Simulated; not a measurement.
# HfH3F: what a guessed cell relaxes into

Where does this trial cell of HfH3F go when cell and atoms are let free?

Program: an electronic-structure code. Level of theory: DFT PBE, scalar-relativistic, plane waves, PAW. These are calculated values, not measurements.

**1. Starting point**

Symmetry: Pm-3m, No. 221, cubic system. The conventional cell has a = 3.609 Å, b = 3.609 Å, c = 3.609 Å, α = 90.00°, β = 90.00°, γ = 90.00°. Around Hf (site symmetry m-3m) lie 12 H at 2.55 Å. H (site symmetry 4/mmm) is surrounded by 2 F at 1.80 Å and 4 Hf at 2.55 Å and 8 H at 2.55 Å. F (site symmetry m-3m) is surrounded by 6 H at 1.80 Å.

Structure file:

```cif
data_structure
_symmetry_space_group_name_H-M 'Pm-3m'
_symmetry_Int_Tables_number 221
_cell_length_a 3.6093
_cell_length_b 3.6093
_cell_length_c 3.6093
_cell_angle_alpha 90.000
_cell_angle_beta 90.000
_cell_angle_gamma 90.000
_cell_volume 47.02
loop_
_atom_site_label
_atom_site_type_symbol
_atom_site_symmetry_multiplicity
_atom_site_Wyckoff_symbol
_atom_site_fract_x
_atom_site_fract_y
_atom_site_fract_z
_atom_site_occupancy
Hf1 Hf 1 b 0.50000 0.50000 0.50000 1
H1 H 3 d 0.50000 0.00000 0.00000 1
F1 F 1 a 0.00000 0.00000 0.00000 1
```

A structure generator made this guess: species swapped into a database cell of CdNi3C (Pm-3m, No. 221), with Hf on the Cd sites, H on the Ni sites and F on the C sites. Lengths come from tabulated atomic sizes and are only a guess.

**2. A first look at the guess**

input.yaml

```yaml
crystal:
  lattice:
    - [3.60930254, 0.0, 0.0]
    - [0.0, 3.60930254, 0.0]
    - [0.0, 0.0, 3.60930254]
  atoms:
    - { symbol: Hf, position: [0.5, 0.5, 0.5] }
    - { symbol: H, position: [0.5, 0.0, 0.0] }
    - { symbol: H, position: [0.0, 0.5, 0.0] }
    - { symbol: H, position: [0.0, 0.0, 0.5] }
    - { symbol: F, position: [0.0, 0.0, 0.0] }
basis:
  ecutwfc: 420
kpoints:
  mp_grid: { grid: [6, 6, 6] }
hamiltonian:
  xc: pbe
scf:
  occupations: { method: gaussian, width: 0.1 }
  lower_state_search: "off"
output:
  forces: true
  stress: true
  eigenvalues: true
```

The run is started by

```sh
> dft run input.yaml --threads 1 --pin off --max-ram 2560MiB --backend cpu --events-out ev --progress --plain --runs-dir out
```

The log of the run, cut to the lines that bear on the results:

```text
[...]
SCF converged after 7 iterations
Free energy (F): -16572.244459 eV
[...]
E sigma→0 (E₀):  -16572.241247 eV
Entropy (-TS):   -0.006425 eV (-1.285 meV/atom)
Fermi energy:    10.870430 eV
[...]
--- Forces (eV/Å), atoms counted from 1 ---
  atom   1  Hf     0.00000000    -0.00000000     0.00000000
  atom   2  H      0.00000000     0.00000000     0.00000000
  atom   3  H      0.00000000     0.00000000    -0.00000000
  atom   4  H     -0.00000000     0.00000000    -0.00000000
  atom   5  F     -0.00000000     0.00000000     0.00000000
[...]
--- Stress (GPa, compression-positive) ---
       -9.106654       0.000000       0.000000
        0.000000      -9.106654       0.000000
        0.000000      -0.000000      -9.106654
  P = ⅓ Tr σ = -9.1067 GPa (-91.067 kbar)
--- Band table (eV; the first three rows and the last of 20) ---
  k-point 0: bands = ["-52.5650", "-21.0499", "-21.0499", "-21.0499", "-12.4029", "-2.5760", "-2.5633", "-2.5633", "-2.5633", "-2.5389", "-2.5389", "-2.5389", "3.9322", "6.0621", "6.0621", "6.0621", "7.7929", "7.7929", "13.4773", "13.4773", "13.4773", "14.3178", "14.3178"]
[...]
```

It took 1.7 s on 1 thread of Intel Xeon Platinum 8259CL at 2.50GHz (Skylake/Cascade Lake), shared host; peak memory 0.37 GiB.

From the probe: pressure -9.1 GPa, largest force 0.00 eV/Å, gap on this mesh none (metal). A cheap, loose relaxation comes first.

**3. Coarse relaxation**

input.yaml, as its differences from that of step 2:

```diff
@@ -24 +24,6 @@
   eigenvalues: true
+relax:
+  adjacent_minimum: "off"
+  f_tol: 0.04
+  max_steps: 70
+  cell: { stress_tol: 0.4 }
```

The run is started by

```sh
> dft run input.yaml --threads 1 --pin off --max-ram 2560MiB --backend cpu --events-out ev --progress --plain --runs-dir out
```

The log of the run:

```text
Warning: RAYON_NUM_THREADS=1 ignored (pool sized by the plan → 1); use --threads N
Engine: dft, x86_64-unknown-linux-gnu
Pseudopotentials: kind: paw
Pseudopotential: Hf, paw, valence charge 26, recommended cutoff 420 eV (normal), Hf.paw
Pseudopotential: H, paw, valence charge 1, recommended cutoff 420 eV (normal), H.paw
Pseudopotential: F, paw, valence charge 7, recommended cutoff 420 eV (normal), F.paw
Functional definition: PBE
  parameter kappa = 0.804
  parameter beta = 0.06672455060314922
  exchange = pbe_x(kappa = kappa, mu = beta*pi^2/3)
  correlation = pbe_c(beta = beta)
Crystal: 5 atoms, lattice volume = 47.019 Å³
Basis set: ecut = 420 eV, 925 PW (Γ), exchange–correlation on 50×50×50 points (8 copies of the dense FFT grid, shifted against one another)
Bands: 23, of which v1, the nominal top of the filled ones, is band 18 counted from 1 (17 counted from 0)
Symmetry: 48 space group operations
Space group: Pm-3m (ITA 221), of the structure as read, at distance tolerance 3.6e-5 Å
k-points: 20 of 216
Non-local potential: Hf, projectors of the file, l = 0: 3, l = 1: 2, l = 2: 2, l = 3: 3
Non-local potential: H, projectors of the file, l = 0: 2, l = 1: 1
Non-local potential: F, projectors of the file, l = 0: 2, l = 1: 2, l = 2: 1
PAW form: soft (Blöchl's): semilocal exchange-correlation on the pseudo side does not see the compensation charge
PAW one-centre angular grid: Hf, 590 points (default); XC on 64 Gauss nodes
PAW one-centre angular grid: H, 110 points (default); XC on 64 Gauss nodes
PAW one-centre angular grid: F, 110 points (default); XC on 64 Gauss nodes
Initial density: superposition of atomic densities (neutral atoms: chi_scale 0, normalization atom), corrected by the library's trained network
Initial wavefunctions: pseudopotential atomic-orbital guess
Functional: x = pbe(κ = 0.804, μ = 0.2195149727645171), c = pbe(β = 0.06672455060314922)
SCF iter   1: F=—  HF=-16572.250441 eV  |F-HF|=—  |Δ(HF+E_count)|=         —  Δρ=8.83e-3  dr2=4.92e-2  ethr=1.77e-3  ⟨swp⟩=3.9  Hψ=1668  notcnv=0
preconditioner: auto → Resta (q_TF=auto, 2.610 Å⁻¹)  ε∞=6.4  [insulator: Δε(μ)=0.325 eV  Ē_g=12.289 eV  σ=0.100 eV  W_gap=0.81  n_scr=18 (ndim 8)  ℏωp=28.7 eV  f_vac=0.000  D(μ)=1.26/eV (n_scr^D=6)  ε∞_Penn≈6.4]
SCF iter   2: F=—  HF=-16572.247061 eV  |F-HF|=—  |Δ(HF+E_count)|=   3.38e-3  Δρ=5.18e-3  dr2=1.98e-2  ethr=1.37e-4  ⟨swp⟩=1.1  Hψ=621  notcnv=0
SCF iter   3: F=—  HF=-16572.244908 eV  |F-HF|=—  |Δ(HF+E_count)|=   2.15e-3  Δρ=8.62e-4  dr2=1.92e-4  ethr=5.50e-5  ⟨swp⟩=2.9  Hψ=708  notcnv=0  defer=3
SCF iter   4: F=—  HF=-16572.244310 eV  |F-HF|=—  |Δ(HF+E_count)|=   5.98e-4  Δρ=5.40e-4  dr2=9.62e-5  ethr=5.34e-7  ⟨swp⟩=2.8  Hψ=858  notcnv=0  defer=3
SCF iter   5: F=—  HF=-16572.244460 eV  |F-HF|=—  |Δ(HF+E_count)|=   1.51e-4  Δρ=1.11e-4  dr2=6.22e-6  ethr=2.67e-7  ⟨swp⟩=2.3  Hψ=803  notcnv=0  defer=3
SCF iter   6: F=—  HF=-16572.244459 eV  |F-HF|=—  |Δ(HF+E_count)|=   1.23e-6  Δρ=2.70e-5  dr2=2.16e-7  ethr=1.73e-8  ⟨swp⟩=2.0  Hψ=805  notcnv=0  defer=3
SCF iter   7: F=-16572.244459 eV  HF=-16572.244459 eV  |F-HF|=4.18e-8  |Δ(HF+E_count)|=   2.45e-8  Δρ=5.23e-6  dr2=8.12e-9  ethr=2.78e-10  ⟨swp⟩=5.8  Hψ=1679  notcnv=0
SCF 1 converged in 7 iterations: F = -16572.244459 eV  dr2 = 8.12e-9
relax step   1: F+E_penalty+E_count = -16572.24445894 eV  Δ(F+E_penalty+E_count) = +0.000e0 eV  max|allowed force component| = 4.579e-29 eV/Å  Δτ_max = 0.0000 Å  P = -9.107 GPa  Ω = 47.019 Å³  (7 SCF iters, dr2 threshold 1.00e-7 eV, accepted)
Crystal: 5 atoms, lattice volume = 40.472 Å³
Basis set: ecut = 420 eV, 751 PW (Γ), exchange–correlation on 50×50×50 points (8 copies of the dense FFT grid, shifted against one another)
Initial density: handed on by an earlier stage of this run
Initial wavefunctions: those handed on with the density
SCF iter   1: F=—  HF=-16572.687672 eV  |F-HF|=—  |Δ(HF+E_count)|=         —  Δρ=5.56e-2  dr2=1.90e0  ethr=3.10e-3  ⟨swp⟩=5.0  Hψ=1702  notcnv=0
preconditioner: auto → Kerker (q_TF=auto, 2.676 Å⁻¹)  [metal: Δε(μ)=0.095 eV  Ē_g=16.626 eV  σ=0.100 eV  W_gap=0.42  n_scr=18 (ndim 8)  ℏωp=34.0 eV  f_vac=0.000  D(μ)=2.40/eV (n_scr^D=26)]
SCF iter   2: F=—  HF=-16572.508672 eV  |F-HF|=—  |Δ(HF+E_count)|=   1.79e-1  Δρ=2.93e-2  dr2=6.45e-1  ethr=3.10e-3  ⟨swp⟩=1.4  Hψ=644  notcnv=0
preconditioner: auto → Resta (q_TF=auto, 2.676 Å⁻¹)  ε∞=5.2  [insulator: Δε(μ)=0.222 eV  Ē_g=16.597 eV  σ=0.100 eV  W_gap=0.64  n_scr=18 (ndim 8)  ℏωp=34.0 eV  f_vac=0.000  D(μ)=1.12/eV (n_scr^D=6)  ε∞_Penn≈5.2]
SCF iter   3: F=—  HF=-16572.397852 eV  |F-HF|=—  |Δ(HF+E_count)|=   1.11e-1  Δρ=8.66e-3  dr2=5.54e-2  ethr=1.79e-3  ⟨swp⟩=2.0  Hψ=547  notcnv=0  defer=4
SCF iter   4: F=—  HF=-16572.382308 eV  |F-HF|=—  |Δ(HF+E_count)|=   1.55e-2  Δρ=3.96e-3  dr2=8.79e-3  ethr=1.54e-4  ⟨swp⟩=2.0  Hψ=786  notcnv=0  defer=9
SCF iter   5: F=—  HF=-16572.380428 eV  |F-HF|=—  |Δ(HF+E_count)|=   1.88e-3  Δρ=1.19e-3  dr2=3.91e-4  ethr=2.44e-5  ⟨swp⟩=2.0  Hψ=688  notcnv=0  defer=9
SCF iter   6: F=—  HF=-16572.380414 eV  |F-HF|=—  |Δ(HF+E_count)|=   1.33e-5  Δρ=2.81e-4  dr2=3.34e-5  ethr=1.09e-6  ⟨swp⟩=2.0  Hψ=707  notcnv=0  defer=9
SCF iter   7: F=—  HF=-16572.380414 eV  |F-HF|=—  |Δ(HF+E_count)|=   4.29e-7  Δρ=7.42e-5  dr2=1.62e-6  ethr=9.27e-8  ⟨swp⟩=2.1  Hψ=802  notcnv=0  defer=9
SCF iter   8: F=-16572.380413 eV  HF=-16572.380414 eV  |F-HF|=1.10e-7  |Δ(HF+E_count)|=   4.26e-7  Δρ=1.65e-5  dr2=1.29e-7  ethr=1.39e-9  ⟨swp⟩=6.2  Hψ=2001  notcnv=0
SCF 2 converged in 8 iterations: F = -16572.380413 eV  dr2 = 1.29e-7
relax step   2: F+E_penalty+E_count = -16572.38041346 eV  Δ(F+E_penalty+E_count) = -1.360e-1 eV  max|allowed force component| = 3.284e-30 eV/Å  Δτ_max = 0.0000 Å  P = +4.861 GPa  Ω = 40.472 Å³  energy of the carried Pulay correction = +1.620e-2 eV  (8 SCF iters, dr2 threshold 5.00e-7 eV, accepted)
Crystal: 5 atoms, lattice volume = 42.532 Å³
Basis set: ecut = 420 eV, 847 PW (Γ), exchange–correlation on 50×50×50 points (8 copies of the dense FFT grid, shifted against one another)
iter 1 solved again at ethr=5.10e-4 eV; its pass at ethr=3.10e-3 eV (dr2=1.83e-1 eV) is discarded
SCF iter   1: F=—  HF=-16572.437647 eV  |F-HF|=—  |Δ(HF+E_count)|=         —  Δρ=1.63e-2  dr2=1.83e-1  ethr=5.10e-4  ⟨swp⟩=1.0  Hψ=2225  notcnv=0
preconditioner: auto → Resta (q_TF=auto, 2.654 Å⁻¹)  ε∞=5.0  [insulator: Δε(μ)=0.396 eV  Ē_g=16.510 eV  σ=0.100 eV  W_gap=0.86  n_scr=18 (ndim 8)  ℏωp=33.2 eV  f_vac=0.000  D(μ)=1.33/eV (n_scr^D=6)  ε∞_Penn≈5.0]
SCF iter   2: F=—  HF=-16572.411827 eV  |F-HF|=—  |Δ(HF+E_count)|=   2.58e-2  Δρ=7.13e-3  dr2=4.74e-2  ethr=5.09e-4  ⟨swp⟩=1.6  Hψ=479  notcnv=0
SCF iter   3: F=—  HF=-16572.401268 eV  |F-HF|=—  |Δ(HF+E_count)|=   1.06e-2  Δρ=1.35e-3  dr2=1.45e-3  ethr=1.32e-4  ⟨swp⟩=1.6  Hψ=491  notcnv=0
SCF iter   4: F=—  HF=-16572.401066 eV  |F-HF|=—  |Δ(HF+E_count)|=   2.02e-4  Δρ=7.93e-4  dr2=1.76e-4  ethr=4.03e-6  ⟨swp⟩=2.1  Hψ=889  notcnv=0
SCF iter   5: F=—  HF=-16572.400922 eV  |F-HF|=—  |Δ(HF+E_count)|=   1.44e-4  Δρ=2.75e-4  dr2=1.94e-5  ethr=4.90e-7  ⟨swp⟩=2.0  Hψ=806  notcnv=0
SCF iter   6: F=-16572.400922 eV  HF=-16572.400922 eV  |F-HF|=2.59e-7  |Δ(HF+E_count)|=   8.58e-8  Δρ=3.59e-5  dr2=3.31e-7  ethr=1.39e-9  ⟨swp⟩=3.8  Hψ=2004  notcnv=0
SCF 3 converged in 6 iterations: F = -16572.400922 eV  dr2 = 3.31e-7
relax step   3: F+E_penalty+E_count = -16572.40092207 eV  Δ(F+E_penalty+E_count) = -2.051e-2 eV  max|allowed force component| = 1.852e-29 eV/Å  Δτ_max = 0.0000 Å  P = -0.631 GPa  Ω = 42.532 Å³  energy of the carried Pulay correction = +1.084e-2 eV  (6 SCF iters, dr2 threshold 5.00e-7 eV, accepted)
Crystal: 5 atoms, lattice volume = 42.285 Å³
Basis set: ecut = 420 eV, 799 PW (Γ), exchange–correlation on 50×50×50 points (8 copies of the dense FFT grid, shifted against one another)
iter 1 solved again at ethr=7.16e-6 eV; its pass at ethr=3.10e-3 eV (dr2=2.58e-3 eV) is discarded
SCF iter   1: F=—  HF=-16572.402534 eV  |F-HF|=—  |Δ(HF+E_count)|=         —  Δρ=1.95e-3  dr2=2.56e-3  ethr=7.16e-6  ⟨swp⟩=1.0  Hψ=1780  notcnv=0
preconditioner: auto → Resta (q_TF=auto, 2.656 Å⁻¹)  ε∞=5.1  [insulator: Δε(μ)=0.359 eV  Ē_g=16.506 eV  σ=0.100 eV  W_gap=0.79  n_scr=18 (ndim 8)  ℏωp=33.3 eV  f_vac=0.000  D(μ)=1.25/eV (n_scr^D=6)  ε∞_Penn≈5.1]
SCF iter   2: F=—  HF=-16572.402188 eV  |F-HF|=—  |Δ(HF+E_count)|=   3.47e-4  Δρ=8.29e-4  dr2=6.17e-4  ethr=7.11e-6  ⟨swp⟩=1.2  Hψ=468  notcnv=0
SCF iter   3: F=—  HF=-16572.402057 eV  |F-HF|=—  |Δ(HF+E_count)|=   1.31e-4  Δρ=1.77e-4  dr2=2.53e-5  ethr=1.72e-6  ⟨swp⟩=1.8  Hψ=503  notcnv=0
SCF iter   4: F=—  HF=-16572.402070 eV  |F-HF|=—  |Δ(HF+E_count)|=   1.38e-5  Δρ=1.06e-4  dr2=3.19e-6  ethr=7.03e-8  ⟨swp⟩=2.0  Hψ=819  notcnv=0
iter 5 did not close the SCF: its close was put off for the readings that it lacked (scf_convergence_deferred on its scf_iter line)
SCF iter   5: F=-16572.402068 eV  HF=-16572.402068 eV  |F-HF|=4.03e-8  |Δ(HF+E_count)|=   2.10e-6  Δρ=3.88e-5  dr2=4.17e-7  ethr=8.87e-9  ⟨swp⟩=2.0  Hψ=680  notcnv=0
SCF iter   6: F=-16572.402068 eV  HF=-16572.402068 eV  |F-HF|=7.42e-10  |Δ(HF+E_count)|=   3.59e-8  Δρ=3.49e-6  dr2=3.41e-9  ethr=1.16e-9  ⟨swp⟩=2.8  Hψ=1647  notcnv=0
SCF 4 converged in 6 iterations: F = -16572.402068 eV  dr2 = 3.41e-9
relax step   4: F+E_penalty+E_count = -16572.40206843 eV  Δ(F+E_penalty+E_count) = -1.146e-3 eV  max|allowed force component| = 1.846e-29 eV/Å  Δτ_max = 0.0000 Å  P = -0.035 GPa  Ω = 42.285 Å³  energy of the carried Pulay correction = +1.147e-2 eV  (6 SCF iters, dr2 threshold 5.00e-7 eV, accepted)
Basis set: ecut = 420 eV, 799 PW (Γ), exchange–correlation on 48×48×48 points (8 copies of the dense FFT grid, shifted against one another)
Initial wavefunctions: pseudopotential atomic-orbital guess (no wavefunctions were taken with the density)
iter 1 solved again at ethr=4.28e-8 eV; its pass at ethr=3.10e-3 eV (dr2=1.54e-5 eV) is discarded
SCF iter   1: F=—  HF=-16572.395069 eV  |F-HF|=—  |Δ(HF+E_count)|=         —  Δρ=5.47e-4  dr2=1.83e-5  ethr=4.28e-8  ⟨swp⟩=3.0  Hψ=2882  notcnv=0
preconditioner: auto → Resta (q_TF=auto, 2.656 Å⁻¹)  ε∞=5.1  [insulator: Δε(μ)=0.364 eV  Ē_g=16.508 eV  σ=0.100 eV  W_gap=0.80  n_scr=18 (ndim 8)  ℏωp=33.3 eV  f_vac=0.000  D(μ)=1.26/eV (n_scr^D=6)  ε∞_Penn≈5.1]
SCF iter   2: F=—  HF=-16572.395286 eV  |F-HF|=—  |Δ(HF+E_count)|=   2.17e-4  Δρ=2.54e-4  dr2=3.50e-6  ethr=4.28e-8  ⟨swp⟩=2.0  Hψ=736  notcnv=0
SCF iter   3: F=—  HF=-16572.395295 eV  |F-HF|=—  |Δ(HF+E_count)|=   8.85e-6  Δρ=8.31e-5  dr2=5.17e-7  ethr=9.72e-9  ⟨swp⟩=2.0  Hψ=738  notcnv=0
SCF iter   4: F=—  HF=-16572.395296 eV  |F-HF|=—  |Δ(HF+E_count)|=   6.68e-7  Δρ=2.24e-5  dr2=6.14e-8  ethr=1.44e-9  ⟨swp⟩=2.1  Hψ=778  notcnv=0
iter 5 did not close the SCF: its close was put off for the readings that it lacked (scf_convergence_deferred on its scf_iter line)
SCF iter   5: F=-16572.395296 eV  HF=-16572.395296 eV  |F-HF|=3.49e-10  |Δ(HF+E_count)|=   5.12e-8  Δρ=2.27e-6  dr2=7.50e-10  ethr=1.71e-10  ⟨swp⟩=2.8  Hψ=840  notcnv=0
SCF iter   6: F=-16572.395296 eV  HF=-16572.395296 eV  |F-HF|=3.64e-12  |Δ(HF+E_count)|=  7.93e-10  Δρ=3.39e-7  dr2=3.12e-11  ethr=2.08e-12  ⟨swp⟩=2.0  Hψ=1631  notcnv=0
SCF 5 converged in 6 iterations: F = -16572.395296 eV  dr2 = 3.12e-11
relax step   5: F+E_penalty+E_count = -16572.39529582 eV  Δ(F+E_penalty+E_count) = +6.773e-3 eV  max|allowed force component| = 1.340e-29 eV/Å  Δτ_max = 0.0000 Å  P = -0.323 GPa  Ω = 42.285 Å³  stress off target by 3.23e-1 GPa  SCF on the basis re-selected at this cell (its energy is not comparable with the rows above)  (6 SCF iters)
basis re-selected at this cell: Δ(F+E_penalty+E_count) = +6.773e-3 eV, ΔP = -0.288 GPa vs the last step (what re-selecting the basis moved, of the pressure what is left beyond the Pulay correction that the steps carried, after the strain that the cell walked since its last selection, with what the two solves' SCF thresholds leave and, on support functions, any second-order correction that the steps lacked; it is no measure of the basis error at this ecutwfc). The dense FFT grid was sized anew with the basis: this SCF ran on 24×24×24 points, the steps before it on 25×25×25, so part of this shift can come from that change (see relax.cell in the input reference). This SCF's stress stands 3.23e-1 GPa from its target on what of the cell is left free (relax.cell.stress_tol is 4.00e-1 GPa) and its largest allowed force component is 1.34e-29 eV/Å (relax.f_tol is 4.00e-2 eV/Å): within both
SCF converged after 6 iterations
Free energy (F): -16572.395296 eV
Harris-Foulkes:  -16572.395296 eV  (|F-HF|=3.64e-12)
Internal energy: -16572.389011 eV  (E = F + TS)
E sigma→0 (E₀):  -16572.392153 eV
Entropy (-TS):   -0.006285 eV (-1.257 meV/atom)
Fermi energy:    12.623630 eV
--- Per-component energies (eV) ---
  E_band       = -147.813394
  E_kinetic    = 662.814933
  E_local      = -6319.786993  (includes V_loc(G=0)·N_el)
  E_nonlocal   = -1167.830145
  E_hartree    = 2856.727084
  E_xc         = -402.871688
  E_vxc        = -398.475067  (∫ρ·V_xc dr)
  E_paw        = -7126.135682  (= ΣΔE_a)
  E_vpaw       = 1362.011057  (= ΣTr[D̂ρ^β])
  E_aug_tail   = -0.000964  (compensation charges beyond the density's cutoff)
  E_ewald      = -5075.305555
  E_smearing   = -0.006285  (= −TS)
  E_closure    = 0.000000  (closes the sum)
  Σ components = -16572.395296   (vs F -16572.395296, Δ=0.00e0)
--- Forces (eV/Å), atoms counted from 1 ---
  atom   1  Hf    -0.00000000    -0.00000000     0.00000000
  atom   2  H     -0.00000000    -0.00000000    -0.00000000
  atom   3  H      0.00000000    -0.00000000     0.00000000
  atom   4  H     -0.00000000     0.00000000     0.00000000
  atom   5  F     -0.00000000    -0.00000000    -0.00000000
  max |Σ_I F_I| component: 1.72e-29 eV/Å
--- Stress (GPa, compression-positive) ---
       -0.322972       0.000000       0.000000
        0.000000      -0.322972       0.000000
        0.000000       0.000000      -0.322972
  P = ⅓ Tr σ = -0.3230 GPa (-3.230 kbar)
--- Band table (eV; the first three rows and the last of 20) ---
  k-point 0: bands = ["-50.5707", "-19.0686", "-19.0686", "-19.0686", "-11.3468", "-0.5758", "-0.5661", "-0.5661", "-0.5661", "-0.5387", "-0.5387", "-0.5387", "5.2745", "7.2092", "7.2092", "7.2092", "9.0914", "9.0914", "15.5317", "15.5317", "15.5317", "16.4032", "16.4032"]
  k-point 1: bands = ["-50.5694", "-19.1126", "-19.0651", "-19.0651", "-11.3111", "-0.5765", "-0.5687", "-0.5645", "-0.5645", "-0.5432", "-0.5372", "-0.5372", "4.8903", "7.1880", "7.1942", "7.1942", "9.3962", "10.0375", "15.2005", "15.2005", "15.4670", "15.5823", "16.6754"]
  k-point 2: bands = ["-50.5668", "-19.1992", "-19.0580", "-19.0580", "-11.2395", "-0.5778", "-0.5737", "-0.5615", "-0.5615", "-0.5512", "-0.5335", "-0.5335", "4.1101", "7.1617", "7.1617", "7.9313", "10.2954", "11.1363", "13.5820", "14.6738", "14.6738", "15.6863", "16.8886"]
  k-point 19: bands = ["-50.5551", "-19.1934", "-19.1934", "-19.1934", "-11.0444", "-0.5813", "-0.5542", "-0.5542", "-0.5542", "-0.5471", "-0.5471", "-0.5471", "4.5697", "4.5697", "4.5697", "12.3543", "12.3543", "12.3543", "15.7986", "15.7986", "15.7986", "16.8369", "16.8369"]
--- Relaxed structure (4 steps of the walk, 4 accepted, 1 SCFs on fresh bases) ---
  F+E_penalty+E_count = -16572.39529582 eV   max|allowed force component| = 1.340e-29 eV/Å   (the final SCF, on the basis selected at the relaxed cell)
  cell:  # Å, volume = 42.2851 Å³
    - [3.4838729972169022, 2.4074124304840452e-34, 1.1555579666323415e-33]
    - [6.2592723192585165e-34, 3.4838729972169027, 0.0]
    - [1.1555579666323415e-33, 0.0, 3.4838729972169027]
  atoms:
    - { symbol: Hf, position: [0.5, 0.5, 0.5] }
    - { symbol: H, position: [0.5, 1.06998256060524e-36, -4.446680771725304e-37] }
    - { symbol: H, position: [3.0015095208803155e-36, 0.5, 1.1116701926380853e-37] }
    - { symbol: H, position: [3.0015095208661605e-36, -1.1533578250915234e-36, 0.5] }
    - { symbol: F, position: [-1.1450202986735106e-35, 9.727114190335218e-38, 3.890845674880375e-37] }
```

Run time: 9.2 s. Hardware: 1 thread of Intel Xeon Platinum 8259CL at 2.50GHz (Skylake/Cascade Lake), shared host; peak memory 0.39 GiB.

Step by step:

| step | energy from step 1 (eV/cell) | largest force component (eV/Å) | pressure (GPa) | volume (Å³) |
| --- | --- | --- | --- | --- |
| 1 | 0.0000 | 0.0000 | -9.11 | 47.02 |
| 2 | -0.1360 | 0.0000 | 4.86 | 40.47 |
| 3 | -0.1565 | 0.0000 | -0.63 | 42.53 |
| 4 | -0.1576 | 0.0000 | -0.04 | 42.29 |
| 5 | -0.1508 | 0.0000 | -0.32 | 42.29 |

Step 1 is the start. Step 5 repeats the geometry before it on a plane-wave basis chosen anew for that cell, so its energy need not be comparable with the rows above.

|  | before | after | change |
| --- | --- | --- | --- |
| a (Å) | 3.609 | 3.484 | -3.5 % |
| b (Å) | 3.609 | 3.484 | -3.5 % |
| c (Å) | 3.609 | 3.484 | -3.5 % |
| volume (Å³/atom) | 9.40 | 8.46 | -10.1 % |
| shortest distance (Å) | 1.805 | 1.742 | -3.5 % |
| space group (0.01 Å) | Pm-3m | Pm-3m | same |

Forces and stress were held to the start's 48 operations: a distortion of lower symmetry was not tested.

[end of part 1 of 2]
